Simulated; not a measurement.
# SiGeH₃ (doublet): one geometry, many settings

Aim: run SiGeH₃ (doublet) at one geometry under a spread of methods and options, and see what each costs and gives.

The runs use an electronic-structure code, Gaussian basis; the settings change from run to run.

20 further runs of the same task are left out: 5 that didn't finish, 15 set aside as unsound or not needed.

## 1. What is computed

The geometry is a PBE0/def2-TZVP stationary point (not a proven minimum). No spin-orbit coupling is included. The filled d shell of Ge may be among the frozen orbitals whatever the setting's name suggests; the logs give the count.

5 atoms, charge 0, spin multiplicity 2.

Atoms are counted from 1 here; the program's logs count them from 0.

Bond lengths: Si1–Ge2 2.323 Å, Si1–H3 1.524 Å, Ge2–H4 1.547 Å, Ge2–H5 1.546 Å. Angles: Ge2–Si1–H3 89.7°, Si1–Ge2–H4 127.4°, Si1–Ge2–H5 123.9°, H4–Ge2–H5 106.5°.

## 2. CCSD on UHF/cc-pVDZ

Contents of in.yaml:

```yaml
crystal:
  periodic: [false, false, false]
  atoms:
    - {symbol: Si, position_ang: [-0.029136, 0.091097, 1.686343]}
    - {symbol: Ge, position_ang: [0.012867, -0.015562, -0.633584]}
    - {symbol: H, position_ang: [0.234107, -1.409018, 1.752329]}
    - {symbol: H, position_ang: [-0.326649, -1.233564, -1.525626]}
    - {symbol: H, position_ang: [-0.022892, 1.225734, -1.554392]}
basis:
  gaussian: {orbitals: cc-pVDZ}
magnetization: {spin_polarized: true, initial_magnetization: 1}
correlation: {method: ccsd, electrons: outside_noble_gas}
scf: {lower_state_search: off}
```

On the command line:

```bash
> dft run in.yaml --threads 1 --pin off --events-out ev --progress --plain --max-ram 2393MiB
```

What it wrote (excerpt; [...] marks lines left out):

```text
Functional definition: HF
  name "HF"
  cite "Fock, Z. Phys. 61, 126 (1930) doi:10.1007/BF01340294"
  parent pbe
[...]
641 factors; integrals over basis functions are off by at most 1.3e-3 eV
[...]
mean field -64380.35338247 eV, -2365.9343482349 hartree, gradient 2.9e-6 eV, S^2 0.956250; 0 other end points of the search recorded, 0 dependent functions left out
19 core orbitals not correlated: weight in the atoms' cores, before any rotation towards them, 0.999 or more for the frozen orbitals, at most 0.000 for the correlated occupied ones
reference -64380.35338247 eV, -2365.9343482349 hartree; 6, 5 occupied and 35, 36 virtual orbitals, 641 factors
second order -4.37790669 eV of doubles, -0.00000000 eV of singles
cycle   1  -5.16394008 eV  change   -7.9e-1 eV  update   8.5e-2
[...]
cycle  16  -5.60460365 eV  change   -9.2e-6 eV  update   1.0e-5
Total energy: -64385.95798612 eV, -2366.1403136201 hartree
Checks for a lower state left out: stability, starts, cluster_reference, orbital_swaps, neighbouring_geometries, increment
```

It took 2.1 s on 1 thread of Arm Neoverse V1, shared host.

From the report: ⟨S²⟩ of the determinant 0.956 (pure doublet: 0.75); correlation -5.6046 eV; T1 0.047; largest double amplitude 0.07.

## 3. BCCD(T) on ROHF/6-31G

in.yaml: that of step 2 with these lines changed.

```diff
@@ -9,5 +9,5 @@
 basis:
-  gaussian: {orbitals: cc-pVDZ}
-magnetization: {spin_polarized: true, initial_magnetization: 1}
-correlation: {method: ccsd, electrons: outside_noble_gas}
-scf: {lower_state_search: off}
+  gaussian: {orbitals: 6-31G}
+magnetization: {spin_polarized: false, initial_magnetization: 1}
+hamiltonian: {pseudopotentials: {relativity: scalar}}
+correlation: {method: bccd_t, electrons: outside_noble_gas}
```

The command is unchanged.

What it wrote (excerpt; [...] marks lines left out):

```text
Functional definition: HF
  name "HF"
  cite "Fock, Z. Phys. 61, 126 (1930) doi:10.1007/BF01340294"
  parent pbe
[...]
492 factors; integrals over basis functions are off by at most 4.4e-4 eV
[...]
mean field -64857.86157225 eV, -2383.4824505426 hartree, gradient 5.5e-6 eV, S^2 0.750000; 5 other end points of the search recorded, 0 dependent functions left out
[...]
determinant -64857.86157225 eV, -2383.4824505426 hartree, with singles and doubles -64861.24604771 eV, -2383.6068277218 hartree
determinant -64856.50881790 eV, -2383.4327377371 hartree, with singles and doubles -64860.46558007 eV, -2383.5781460650 hartree
determinant -64855.01499775 eV, -2383.3778408592 hartree, with singles and doubles -64858.69836158 eV, -2383.5132019833 hartree
19 core orbitals not correlated: weight in the atoms' cores, before any rotation towards them, 0.998 or more for the frozen orbitals, at most 0.001 for the correlated occupied ones
reference -64857.86157225 eV, -2383.4824505426 hartree; 6, 5 occupied and 23, 24 virtual orbitals, 492 factors
second order -2.47390020 eV of doubles, -0.02574010 eV of singles
cycle   1  -3.39822860 eV  change   -1.4e-2 eV  update   1.4e-2
[...]
cycle  14  -3.39300050 eV  change   -7.3e-6 eV  update   8.0e-6
perturbative correction -0.09312968 eV, -0.0034224527 hartree
Total energy: -64861.34770243 eV, -2383.6105634637 hartree
Relativity: scalar
```

Wall time 3.4 s (1 thread of Arm Neoverse V1, shared host).

From the report: correlation -3.4861 eV; largest double amplitude 0.09.

## 4. CISD/6-31G

in.yaml: that of step 3 with these lines changed.

```diff
@@ -11,3 +11,2 @@
 magnetization: {spin_polarized: false, initial_magnetization: 1}
-hamiltonian: {pseudopotentials: {relativity: scalar}}
-correlation: {method: bccd_t, electrons: outside_noble_gas}
+correlation: {active_space: {ras: {orbitals: [10, 1, 23], electrons: 21, max_holes: 2, max_particles: 2}, fixed_orbitals: true}}
```

The command is unchanged.

What it wrote:

```text
Functional definition: HF
  name "HF"
  cite "Fock, Z. Phys. 61, 126 (1930) doi:10.1007/BF01340294"
  parent pbe
  exchange = exact_x
  correlation = 0
486 factors; integrals over basis functions are off by at most 4.5e-4 eV
mean field evaluation 1: about -64369.7025 eV, gradient 8.5e0 eV
mean field evaluation 2: about -64369.7729 eV, gradient 8.6e0 eV
mean field evaluation 4: about -64370.2467 eV, gradient 1.7e0 eV
mean field evaluation 8: about -64370.2776 eV, gradient 3.8e-1 eV
mean field evaluation 16: about -64370.2910 eV, gradient 3.1e-6 eV
mean field -64370.29100029 eV, -2365.5645625103 hartree, gradient 3.1e-6 eV, S^2 0.750000; 3 other end points of the search recorded, 0 dependent functions left out
reference -64370.29100029 eV, -2365.5645625103 hartree; 25, 24 occupied and 23, 24 virtual orbitals, 486 factors
state -64376.89797252 eV, -2365.8073642613 hartree
Total energy: -64376.89797252 eV, -2365.8073642613 hartree
```

Wall time 15 s (1 thread of Arm Neoverse V1, shared host).

From the report: 136,654 determinants.

## 5. CISD/cc-pVDZ

in.yaml: that of step 4 with these lines changed.

```diff
@@ -9,4 +9,5 @@
 basis:
-  gaussian: {orbitals: 6-31G}
+  gaussian: {orbitals: cc-pVDZ}
 magnetization: {spin_polarized: false, initial_magnetization: 1}
-correlation: {active_space: {ras: {orbitals: [10, 1, 23], electrons: 21, max_holes: 2, max_particles: 2}, fixed_orbitals: true}}
+correlation: {active_space: {ras: {orbitals: [5, 1, 35], electrons: 11, max_holes: 2, max_particles: 2}, fixed_orbitals: true}}
+scf: {lower_state_search: off}
```

Launched as before.

What it wrote:

```text
Functional definition: HF
  name "HF"
  cite "Fock, Z. Phys. 61, 126 (1930) doi:10.1007/BF01340294"
  parent pbe
  exchange = exact_x
  correlation = 0
these checks for a lower state are left out or cut short: stability, starts, cluster_reference, orbital_swaps, neighbouring_geometries, increment
641 factors; integrals over basis functions are off by at most 1.3e-3 eV
mean field evaluation 1: about -64379.4917 eV, gradient 9.5e0 eV
mean field evaluation 2: about -64379.5055 eV, gradient 9.5e0 eV
mean field evaluation 4: about -64380.1532 eV, gradient 1.2e0 eV
mean field evaluation 8: about -64380.1839 eV, gradient 1.9e-1 eV
mean field -64380.18603447 eV, -2365.9281983094 hartree, gradient 1.6e-6 eV, S^2 0.750000; 0 other end points of the search recorded, 0 dependent functions left out
reference -64380.18603447 eV, -2365.9281983094 hartree; 25, 24 occupied and 35, 36 virtual orbitals, 641 factors
state -64385.42890913 eV, -2366.1208703992 hartree
Total energy: -64385.42890913 eV, -2366.1208703992 hartree
Checks for a lower state left out: stability, starts, cluster_reference, orbital_swaps, neighbouring_geometries, increment
```

Run time: 3.6 s. Hardware: 1 thread of Arm Neoverse V1, shared host.

From the report: 80,541 determinants.

## 6. CASSCF(7,4)/STO-3G

in.yaml: that of step 5 with these lines changed.

```diff
@@ -9,5 +9,5 @@
 basis:
-  gaussian: {orbitals: cc-pVDZ}
+  gaussian: {orbitals: STO-3G}
 magnetization: {spin_polarized: false, initial_magnetization: 1}
-correlation: {active_space: {ras: {orbitals: [5, 1, 35], electrons: 11, max_holes: 2, max_particles: 2}, fixed_orbitals: true}}
-scf: {lower_state_search: off}
+correlation: {active_space: {window: {electrons: 7, orbitals: 4}}}
+output: {forces: true}
```

Launched as before.

What it wrote (excerpt; [...] marks lines left out):

```text
Functional definition: HF
  name "HF"
  cite "Fock, Z. Phys. 61, 126 (1930) doi:10.1007/BF01340294"
  parent pbe
[...]
312 factors; integrals over basis functions are off by at most 3.1e-5 eV
[...]
mean field -63647.17093761 eV, -2338.9903903552 hartree, gradient 3.0e-6 eV, S^2 0.750000; 1 other end points of the search recorded, 0 dependent functions left out
reference -63647.17093761 eV, -2338.9903903552 hartree; 25, 24 occupied and 5, 6 virtual orbitals, 312 factors
state -63647.17093761 eV, -2338.9903903552 hartree
[...]
Total energy: -63647.17093761 eV, -2338.9903903552 hartree
Atom 0 at    -0.029136     0.091097     1.686343 Å, force     0.321231    -1.652115    -0.581126 eV/Å
Atom 1 at     0.012867    -0.015562    -0.633584 Å, force    -0.325229     0.156852    -2.462205 eV/Å
Atom 2 at     0.234107    -1.409018     1.752329 Å, force    -0.382567     1.509838     0.093043 eV/Å
Atom 3 at    -0.326649    -1.233564    -1.525626 Å, force     0.483309     1.795378     1.478443 eV/Å
Atom 4 at    -0.022892     1.225734    -1.554392 Å, force    -0.096743    -1.809952     1.471845 eV/Å
Dipole moment:    -0.004753     0.006004     0.189805 e Å
```

Wall time 0.58 s (1 thread of Arm Neoverse V1, shared host).

From the report: 4 determinants; active occupations 2.00, 2.00, 2.00, 1.00. With so small a space the active step adds no correlation: the energy is the mean field's.

## 7. CASCI(5,4)/6-31G

in.yaml: that of step 6 with these lines changed.

```diff
@@ -9,5 +9,4 @@
 basis:
-  gaussian: {orbitals: STO-3G}
+  gaussian: {orbitals: 6-31G}
 magnetization: {spin_polarized: false, initial_magnetization: 1}
-correlation: {active_space: {window: {electrons: 7, orbitals: 4}}}
-output: {forces: true}
+correlation: {active_space: {window: {electrons: 5, orbitals: 4}, fixed_orbitals: true, states: [{multiplicity: 2, weights: [0.5, 1, 1, 0.5]}]}}
```

Same command.

What it wrote:

```text
Functional definition: HF
  name "HF"
  cite "Fock, Z. Phys. 61, 126 (1930) doi:10.1007/BF01340294"
  parent pbe
  exchange = exact_x
  correlation = 0
885 factors; integrals over basis functions are off by at most 7.3e-8 eV
mean field evaluation 1: about -64369.7140 eV, gradient 8.5e0 eV
mean field evaluation 2: about -64369.7746 eV, gradient 8.6e0 eV
mean field evaluation 4: about -64370.2476 eV, gradient 1.7e0 eV
mean field evaluation 8: about -64370.2781 eV, gradient 3.8e-1 eV
mean field evaluation 16: about -64370.2914 eV, gradient 3.7e-6 eV
mean field -64370.29143430 eV, -2365.5645784597 hartree, gradient 3.7e-6 eV, S^2 0.750000; 3 other end points of the search recorded, 0 dependent functions left out
reference -64370.29143430 eV, -2365.5645784597 hartree; 25, 24 occupied and 23, 24 virtual orbitals, 885 factors
state -64370.44630973 eV, -2365.5702700268 hartree
state -64369.44297952 eV, -2365.5333983220 hartree
state -64367.48129423 eV, -2365.4613077170 hartree
state -64366.81786346 eV, -2365.4369270860 hartree
Total energy: -64368.51878678 eV, -2365.4994348651 hartree
```

Run time: 1.3 s. Hardware: 1 thread of Arm Neoverse V1, shared host.

From the report: 24 determinants; active occupations (of the averaged states) 1.87, 1.53, 1.17, 0.44.

## 8. HF/cc-pVDZ

Contents of in.yaml:

```yaml
crystal:
  periodic: [false, false, false]
  atoms:
    - {symbol: Si, position_ang: [-0.029136, 0.091097, 1.686343]}
    - {symbol: Ge, position_ang: [0.012867, -0.015562, -0.633584]}
    - {symbol: H, position_ang: [0.234107, -1.409018, 1.752329]}
    - {symbol: H, position_ang: [-0.326649, -1.233564, -1.525626]}
    - {symbol: H, position_ang: [-0.022892, 1.225734, -1.554392]}
basis:
  gaussian: {orbitals: cc-pVDZ}
magnetization: {spin_polarized: true, initial_magnetization: 1}
hamiltonian: {xc: hf}
scf: {lower_state_search: off}
output: {forces: true, orbitals: {seedname: orbitals}}
```

The command is unchanged.

What it wrote (excerpt; [...] marks lines left out):

```text
Functional definition: HF
  name "HF"
  cite "Fock, Z. Phys. 61, 126 (1930) doi:10.1007/BF01340294"
  parent pbe
[...]
641 factors; integrals over basis functions are off by at most 1.3e-3 eV
[...]
mean field -64380.35338247 eV, -2365.9343482349 hartree, gradient 2.9e-6 eV, S^2 0.956250; 0 other end points of the search recorded, 0 dependent functions left out
[...]
reference -64380.35338247 eV, -2365.9343482349 hartree; 25, 24 occupied and 35, 36 virtual orbitals, 641 factors
Total energy: -64380.35338247 eV, -2365.9343482349 hartree
Atom 0 at    -0.029136     0.091097     1.686343 Å, force    -0.017056    -0.282177     0.187277 eV/Å
Atom 1 at     0.012867    -0.015562    -0.633584 Å, force     0.161812     0.146931    -0.753159 eV/Å
Atom 2 at     0.234107    -1.409018     1.752329 Å, force    -0.039530     0.108659     0.224717 eV/Å
Atom 3 at    -0.326649    -1.233564    -1.525626 Å, force    -0.036487     0.074277     0.222849 eV/Å
Atom 4 at    -0.022892     1.225734    -1.554392 Å, force    -0.068739    -0.047690     0.118317 eV/Å
Dipole moment:     0.011900    -0.035164    -0.084717 e Å
Checks for a lower state left out: stability, starts, cluster_reference, orbital_swaps, neighbouring_geometries, increment
```

Run time: 1.6 s. Hardware: 1 thread of Arm Neoverse V1, shared host.

From the report: ⟨S²⟩ of the determinant 0.956 (pure doublet: 0.75).

## 9. MP2 on UHF/cc-pVDZ

in.yaml: that of step 8 with these lines changed.

```diff
@@ -9,6 +9,5 @@
 basis:
-  gaussian: {orbitals: cc-pVDZ}
+  gaussian: {orbitals: cc-pVDZ, point_charges: [{charge: -0.50, position_ang: [4.783, 0.408, -0.088]}]}
 magnetization: {spin_polarized: true, initial_magnetization: 1}
-hamiltonian: {xc: hf}
-scf: {lower_state_search: off}
-output: {forces: true, orbitals: {seedname: orbitals}}
+correlation: {method: mp2, electrons: outside_noble_gas}
+output: {forces: true}
```

The command is unchanged.

What it wrote (excerpt; [...] marks lines left out):

```text
Functional definition: HF
  name "HF"
  cite "Fock, Z. Phys. 61, 126 (1930) doi:10.1007/BF01340294"
  parent pbe
[...]
641 factors; integrals over basis functions are off by at most 1.3e-3 eV
[...]
mean field -64380.40366839 eV, -2365.9361962084 hartree, gradient 1.9e-6 eV, S^2 0.930074; 2 other end points of the search recorded, 0 dependent functions left out
19 core orbitals not correlated: weight in the atoms' cores, before any rotation towards them, 0.999 or more for the frozen orbitals, at most 0.000 for the correlated occupied ones
reference -64380.40366839 eV, -2365.9361962084 hartree; 6, 5 occupied and 35, 36 virtual orbitals, 641 factors
second order -4.39779003 eV of doubles, -0.00000000 eV of singles
[...]
Total energy: -64384.80145842 eV, -2366.0978120111 hartree
Atom 0 at    -0.029136     0.091097     1.686343 Å, force     0.120103     0.162949     0.253599 eV/Å
Atom 1 at     0.012867    -0.015562    -0.633584 Å, force    -0.158782    -0.019865    -0.103852 eV/Å
Atom 2 at     0.234107    -1.409018     1.752329 Å, force    -0.076455    -0.097568    -0.067127 eV/Å
Atom 3 at    -0.326649    -1.233564    -1.525626 Å, force     0.137331    -0.032394    -0.061002 eV/Å
Atom 4 at    -0.022892     1.225734    -1.554392 Å, force     0.017140    -0.007640    -0.009234 eV/Å
Dipole moment:     0.138652    -0.055816    -0.307963 e Å
```

It took 3.3 s on 1 thread of Arm Neoverse V1, shared host.

From the report: ⟨S²⟩ of the determinant 0.930 (pure doublet: 0.75).

## 10. CISD/cc-pVDZ

Contents of in.yaml:

```yaml
crystal:
  periodic: [false, false, false]
  atoms:
    - {symbol: Si, position_ang: [-0.029136, 0.091097, 1.686343]}
    - {symbol: Ge, position_ang: [0.012867, -0.015562, -0.633584]}
    - {symbol: H, position_ang: [0.234107, -1.409018, 1.752329]}
    - {symbol: H, position_ang: [-0.326649, -1.233564, -1.525626]}
    - {symbol: H, position_ang: [-0.022892, 1.225734, -1.554392]}
basis:
  gaussian: {orbitals: cc-pVDZ}
magnetization: {spin_polarized: false, initial_magnetization: 1}
hamiltonian: {pseudopotentials: {relativity: none}}
correlation: {active_space: {ras: {orbitals: [10, 1, 35], electrons: 21, max_holes: 2, max_particles: 2}, fixed_orbitals: true}}
```

Same command.

What it wrote:

```text
Functional definition: HF
  name "HF"
  cite "Fock, Z. Phys. 61, 126 (1930) doi:10.1007/BF01340294"
  parent pbe
  exchange = exact_x
  correlation = 0
641 factors; integrals over basis functions are off by at most 1.3e-3 eV
mean field evaluation 1: about -64379.4917 eV, gradient 9.5e0 eV
mean field evaluation 2: about -64379.5055 eV, gradient 9.5e0 eV
mean field evaluation 4: about -64380.1532 eV, gradient 1.2e0 eV
mean field evaluation 8: about -64380.1839 eV, gradient 1.9e-1 eV
mean field evaluation 16: about -64377.6178 eV, gradient 1.1e1 eV
mean field -64380.18603447 eV, -2365.9281983094 hartree, gradient 1.6e-6 eV, S^2 0.750000; 3 other end points of the search recorded, 0 dependent functions left out
reference -64380.18603447 eV, -2365.9281983094 hartree; 25, 24 occupied and 35, 36 virtual orbitals, 641 factors
state -64385.88443755 eV, -2366.1376107599 hartree
Total energy: -64385.88443755 eV, -2366.1376107599 hartree
```

It took 45 s on 1 thread of Arm Neoverse V1, shared host.

From the report: 315,046 determinants.

## 11. The runs in one table

Where basis and cores are those of an earlier UCCSDT(Q)/cc-pVDZ run (-64386.1983 eV), and the state is the same kind, the miss against it is given.

| level | correlated | functions | energy (eV) | from UCCSDT(Q) (meV) | time |
| --- | --- | --- | --- | --- | --- |
| CCSD on UHF/cc-pVDZ | outside noble gas | 60 | -64385.9580 | 240.4 | 2.1 s |
| BCCD(T) on ROHF/6-31G (relativity set) | outside noble gas | 48 | -64861.3477 |  | 3.4 s |
| CISD/6-31G | valence | 48 | -64376.8980 |  | 15 s |
| CISD/cc-pVDZ | outside noble gas | 60 | -64385.4289 | 769.4 | 3.6 s |
| CASSCF(7,4)/STO-3G |  | 30 | -63647.1709 |  | 0.58 s |
| CASCI(5,4)/6-31G (mean of several states) |  | 48 | -64368.5188 |  | 1.3 s |
| HF/cc-pVDZ |  | 60 | -64380.3534 | 5845.0 | 1.6 s |
| MP2 on UHF/cc-pVDZ (beside a point charge) | outside noble gas | 60 | -64384.8015 |  | 3.3 s |
| CISD/cc-pVDZ | valence | 60 | -64385.8844 |  | 45 s |

## 12. What came out

```
quantity                       value
    runs                           9
quickest  CASSCF(7,4)/STO-3G, 0.58 s
 slowest          CISD/cc-pVDZ, 45 s
```

**Reading.** Total energies in different bases, with other cores or another treatment of relativity can't be set against each other. CISD/cc-pVDZ took 78 times as long as CASSCF(7,4)/STO-3G; the jobs differ in more than the method. Among the correlated runs with a miss given, it spans +240 to +769 meV. Hartree-Fock, CASSCF and CASCI lack dynamic correlation by design.
